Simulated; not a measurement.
# HfN4H8: a spread of methods and bases, part 2 of 2

Gaussian basis; the settings change from run to run. Earlier steps stand in the parts before.

## (9) PBE0/def2-SVPD

Set apart from the defaults: atoms shaken by 0.03 Å, finite nuclei, D4 dispersion.

Input file in.yaml:

```yaml
crystal:
  periodic: [false, false, false]
  atoms:
    - {symbol: N, position_ang: [-1.740217, 0.976657, -0.316154]}
    - {symbol: Hf, position_ang: [0.015892, -0.005414, 0.017977]}
    - {symbol: N, position_ang: [-0.342789, -1.616080, 1.251721]}
    - {symbol: N, position_ang: [0.722417, -0.652376, -1.792225]}
    - {symbol: N, position_ang: [1.368402, 1.263315, 0.890481]}
    - {symbol: H, position_ang: [-2.619794, 0.880029, 0.151191]}
    - {symbol: H, position_ang: [-1.942541, 1.629536, -1.095093]}
    - {symbol: H, position_ang: [-0.400650, -2.517759, 1.014458]}
    - {symbol: H, position_ang: [-0.452257, -1.511732, 2.286003]}
    - {symbol: H, position_ang: [0.206257, -1.090163, -2.498725]}
    - {symbol: H, position_ang: [1.659082, -0.671221, -2.126008]}
    - {symbol: H, position_ang: [2.121436, 0.890791, 1.385446]}
    - {symbol: H, position_ang: [1.359022, 2.259706, 0.889033]}
basis:
  gaussian: {orbitals: def2-SVPD, nuclear_model: gaussian}
hamiltonian: {xc: {name: PBE0}, dispersion: d4}
```

Run with:

```bash
$ dft run in.yaml --threads 2 --pin off --events-out ev --progress --plain --max-ram 20480MiB --backend cpu
```

The log of the run:

```text
Functional definition: PBE0
  name "PBE0"
  cite "Adamo & Barone, J. Chem. Phys. 110, 6158 (1999) doi:10.1063/1.478522"
  cite "Perdew, Burke & Ernzerhof, Phys. Rev. Lett. 77, 3865 (1996) doi:10.1103/PhysRevLett.77.3865"
  parent pbe
  parameter a = 0.25
  parameter kappa = 0.804
  parameter beta = 0.06672455060314922
  exchange = (1 - a)*pbe_x(kappa = kappa, mu = beta*pi^2/3) + a*exact_x
  correlation = pbe_c(beta = beta)
1558 factors; their error is unknown
mean field evaluation 1: about -7366.6830 eV, gradient 1.1e2 eV
mean field evaluation 2: about -7322.2462 eV, gradient 1.7e2 eV
mean field evaluation 4: about -7389.5494 eV, gradient 6.9e0 eV
mean field evaluation 8: about -7389.7387 eV, gradient 2.6e-1 eV
mean field evaluation 16: about -7389.7389 eV, gradient 1.7e-5 eV
mean field -7389.73886943 eV, -271.5678945066 hartree, gradient 1.7e-5 eV, S^2 0.000000; 0 other end points of the search recorded, 0 dependent functions left out
reference -7389.73892677 eV, -271.5678966138 hartree; 24, 24 occupied and 155, 155 virtual orbitals, 1558 factors
Total energy: -7389.94782696 eV, -271.5755735544 hartree
```

Run time: 5.5 s. Hardware: 2 threads, shared host.

## (10) PBEsol/def2-mTZVPP

Options: atoms shaken by 0.03 Å.

Input file in.yaml:

```yaml
crystal:
  periodic: [false, false, false]
  atoms:
    - {symbol: N, position_ang: [-1.798328, 1.045858, -0.297423]}
    - {symbol: Hf, position_ang: [0.020906, -0.021913, 0.049256]}
    - {symbol: N, position_ang: [-0.300013, -1.545046, 1.276145]}
    - {symbol: N, position_ang: [0.782798, -0.715640, -1.828014]}
    - {symbol: N, position_ang: [1.340870, 1.193924, 0.873639]}
    - {symbol: H, position_ang: [-2.622223, 0.869860, 0.199574]}
    - {symbol: H, position_ang: [-1.909819, 1.640748, -1.089340]}
    - {symbol: H, position_ang: [-0.408018, -2.554011, 1.017410]}
    - {symbol: H, position_ang: [-0.378070, -1.509597, 2.272619]}
    - {symbol: H, position_ang: [0.136588, -1.076417, -2.497273]}
    - {symbol: H, position_ang: [1.693130, -0.642558, -2.124503]}
    - {symbol: H, position_ang: [2.137918, 1.036542, 1.396192]}
    - {symbol: H, position_ang: [1.284868, 2.263662, 0.926825]}
basis:
  gaussian: {orbitals: def2-mTZVPP}
hamiltonian: {xc: {name: PBEsol}}
output: {forces: true}
```

The command is unchanged.

The log of the run (excerpt; [...] marks lines left out):

```text
Functional definition: PBEsol
  name "PBEsol"
  cite "Perdew et al., Phys. Rev. Lett. 100, 136406 (2008) doi:10.1103/PhysRevLett.100.136406"
  cite "Perdew, Burke & Ernzerhof, Phys. Rev. Lett. 77, 3865 (1996) doi:10.1103/PhysRevLett.77.3865"
  parent pbesol
[...]
1408 factors; their error is unknown
[...]
mean field -7370.38421360 eV, -270.8566240241 hartree, gradient 1.9e-5 eV, S^2 0.000000; 0 other end points of the search recorded, 0 dependent functions left out
[...]
reference -7370.38424928 eV, -270.8566253350 hartree; 24, 24 occupied and 148, 148 virtual orbitals, 1408 factors
Total energy: -7370.38424928 eV, -270.8566253350 hartree
Atom 0 at    -1.798328     1.045858    -0.297423 Å, force     3.222968    -1.141462     0.190364 eV/Å
Atom 1 at     0.020906    -0.021913     0.049256 Å, force    -1.312172     0.471529    -2.938472 eV/Å
[...]
Atom 3 at     0.782798    -0.715640    -1.828014 Å, force    -2.862220     0.652098     3.254094 eV/Å
Atom 4 at     1.340870     1.193924     0.873639 Å, force    -1.039878     3.590945    -0.490258 eV/Å
Atom 5 at    -2.622223     0.869860     0.199574 Å, force    -1.838079    -0.141177     0.797435 eV/Å
Atom 6 at    -1.909819     1.640748    -1.089340 Å, force    -0.395399     0.645923    -0.746859 eV/Å
Atom 7 at    -0.408018    -2.554011     1.017410 Å, force     0.138988     0.938933     0.096834 eV/Å
Atom 8 at    -0.378070    -1.509597     2.272619 Å, force    -0.039384     0.177541     1.062560 eV/Å
Atom 9 at     0.136588    -1.076417    -2.497273 Å, force    -0.342317    -0.400430    -0.903474 eV/Å
Atom 10 at     1.693130    -0.642558    -2.124503 Å, force     2.740252     0.108697    -1.243748 eV/Å
Atom 11 at     2.137918     1.036542     1.396192 Å, force     2.399070    -1.045546     1.547053 eV/Å
Atom 12 at     1.284868     2.263662     0.926825 Å, force    -0.338814    -1.653413    -0.369819 eV/Å
Dipole moment:     0.058141    -0.023981     0.179687 e Å
```

Run time: 4.9 s. Hardware: 2 threads, shared host.

Largest force 4.383 eV/Å, dipole 0.91 D.

## (11) All runs side by side

| level | charge | multiplicity | geometry | functions | energy (eV) | time |
| --- | --- | --- | --- | --- | --- | --- |
| LC-wPBE/x2c-TZVPPall | 0 | 1 | shaken | 333 | -416442.712 | 4.8 s |
| BLYP/def2-TZVP | 0 | 3 | scaled | 212 | -7391.926 | 2.5 min |
| r2SCANh/def2-SVPD | 0 | 3 | relaxed, point charge | 179 | -7388.856 | 5.1 min |
| wB97/def2-TZVP | 0 | 1 | shaken | 212 | -7382.451 | 12 s |
| LC-wPBE/def2-mTZVPP | 0 | 1 | relaxed | 172 | -7400.448 | 23 s |
| SPW92/def2-SVP | 0 | 1 | shaken | 128 | -7342.892 | 3.1 s |
| wB97X/def2-mTZVP | 1 | 2 | relaxed | 136 | -7392.855 | 57 s |
| PBE0/def2-SVPD | 0 | 1 | shaken | 179 | -7389.948 | 5.5 s |
| PBEsol/def2-mTZVPP | 0 | 1 | shaken | 172 | -7370.384 | 4.9 s |

## (12) Results

This closing draws on all 2 parts.

| quantity | value |
| --- | --- |
| runs | 9 |
| quickest | SPW92/def2-SVP, 3.1 s |
| slowest | r2SCANh/def2-SVPD, 5.1 min |

What this shows: The runs differ in state or geometry as well as level, so their energies can't be set against each other. r2SCANh/def2-SVPD took 99 times as long as SPW92/def2-SVP. The jobs differ in tasks and options as well as level. At the PBE0-D4/def2-TZVP geometry and in the same state, runs without warnings or point charges leave forces up to 0.13 eV/Å (LC-wPBE/def2-mTZVPP), against 92.7 eV/Å where the atoms were moved.

Hardware for the timed runs behind this: 2 threads (processor not recorded), plus one NVIDIA H100 GPU for one of the runs. Some GPUs were shared, and the program was a development build.
